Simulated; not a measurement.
**Ionisation of Hg: one atom, several choices of functional**

Aim: the ionisation energy of Hg ([Hg]) to Hg⁺ ([Xe] 4f14 5d10 6s1) for each choice of functional, and which comes nearest the tabulated value.

Program: a radial shooting solver on a logarithmic mesh, Libxc functionals. Level of theory: Dirac Kohn-Sham, spin-unpolarised, spherical densities, point nucleus. These are calculated values, not measurements, unless marked.

## 1. The system

| Property | Result |
| --- | --- |
| element | mercury (Z = 80) |
| charge | 0 |
| electrons | 80 |
| configuration | [Hg] |
| ion | Hg⁺, [Xe] 4f14 5d10 6s1 |
| choices | LDA (Slater exchange, Perdew-Wang correlation); exchange-only B88; BP86; exchange-only LDA; PW91; LDA (Slater exchange, VWN5 correlation) |

Outer shells as boxes (Hund's rule):

Hg
```
[Xe] core
4f [↑↓][↑↓][↑↓][↑↓][↑↓][↑↓][↑↓]
5d [↑↓][↑↓][↑↓][↑↓][↑↓]
6s [↑↓]
```

Hg⁺
```
[Xe] core
4f [↑↓][↑↓][↑↓][↑↓][↑↓][↑↓][↑↓]
5d [↑↓][↑↓][↑↓][↑↓][↑↓]
6s [↑ ]
```

## 2. LDA (Slater exchange, Perdew-Wang correlation): Hg

Settings of this run:

```text
Z 80
configuration [Hg]
relativity Dirac
functional lda,pw
spin unpolarised
j_filling energy
nucleus point
c 137.035999084
```

## 3. LDA (Slater exchange, Perdew-Wang correlation): Hg⁺

Input: that of step 2 with these lines changed.

```diff
@@ -1,3 +1,3 @@
 Z 80
-configuration [Hg]
+configuration [Xe] 4f14 5d10 6s1
 relativity Dirac
```

## 4. exchange-only B88: Hg

Settings of this run:

```text
Z 80
configuration [Hg]
relativity Dirac
functional b88,
spin unpolarised
j_filling energy
nucleus point
c 137.035999084
```

## 5. exchange-only B88: Hg⁺

Input: that of step 4 with these lines changed.

```diff
@@ -1,3 +1,3 @@
 Z 80
-configuration [Hg]
+configuration [Xe] 4f14 5d10 6s1
 relativity Dirac
```

## 6. BP86: Hg

Settings of this run:

```text
Z 80
configuration [Hg]
relativity Dirac
functional b88,p86
spin unpolarised
j_filling energy
nucleus point
c 137.035999084
```

## 7. BP86: Hg⁺

Input: that of step 6 with these lines changed.

```diff
@@ -1,3 +1,3 @@
 Z 80
-configuration [Hg]
+configuration [Xe] 4f14 5d10 6s1
 relativity Dirac
```

## 8. exchange-only LDA: Hg

Settings of this run:

```text
Z 80
configuration [Hg]
relativity Dirac
functional lda,
spin unpolarised
j_filling energy
nucleus point
c 137.035999084
```

## 9. exchange-only LDA: Hg⁺

Input: that of step 8 with these lines changed.

```diff
@@ -1,3 +1,3 @@
 Z 80
-configuration [Hg]
+configuration [Xe] 4f14 5d10 6s1
 relativity Dirac
```

## 10. PW91: Hg

Settings of this run:

```text
Z 80
configuration [Hg]
relativity Dirac
functional pw91,pw91
spin unpolarised
j_filling energy
nucleus point
c 137.035999084
```

## 11. PW91: Hg⁺

Input: that of step 10 with these lines changed.

```diff
@@ -1,3 +1,3 @@
 Z 80
-configuration [Hg]
+configuration [Xe] 4f14 5d10 6s1
 relativity Dirac
```

## 12. LDA (Slater exchange, VWN5 correlation): Hg

Settings of this run:

```text
Z 80
configuration [Hg]
relativity Dirac
functional lda,vwn5
spin unpolarised
j_filling energy
nucleus point
c 137.035999084
```

## 13. LDA (Slater exchange, VWN5 correlation): Hg⁺

Input: that of step 12 with these lines changed.

```diff
@@ -1,3 +1,3 @@
 Z 80
-configuration [Hg]
+configuration [Xe] 4f14 5d10 6s1
 relativity Dirac
```

Q: Predict the outcome of this session. Wanted: for each run, functional; E(Hg); Δ-SCF; −ε(HOMO); <r> HOMO; error.

As calculated:

```csv
functional,E(Hg) (hartree),Δ-SCF (eV),−ε(HOMO) (eV),<r> HOMO (bohr),error (eV)
"LDA (Slater exchange, Perdew-Wang correlation)",-19651.3611,11.053,7.139,2.679,+0.62
exchange-only B88,-19658.8491,9.921,6.067,2.739,-0.52
BP86,-19664.4162,10.885,7.007,2.684,+0.45
exchange-only LDA,-19642.9782,9.907,6.041,2.725,-0.53
PW91,-19664.0005,10.784,6.904,2.694,+0.35
"LDA (Slater exchange, VWN5 correlation)",-19651.3947,11.053,7.139,2.678,+0.62
```

**Reading.** The NIST Atomic Spectra Database lists 10.438 eV (measured). Nearest is PW91 (+0.35 eV off), farthest LDA (Slater exchange, VWN5 correlation) (+0.62 eV). The ionisation energies span 1.15 eV, the total energies of Hg 583 eV: most of the change in the total cancels in the difference. Spin polarisation and multiplet splitting are left out, so open shells lie too high by an amount that depends on their filling.

**Sources of the measured values.**

From NIST Atomic Spectra Database: ionisation energy of Hg 10.4375 eV.

Timing: 12 timed runs behind this took 0.17 to 0.19 s of wall time each (median 0.18 s), on one thread (processor not recorded).
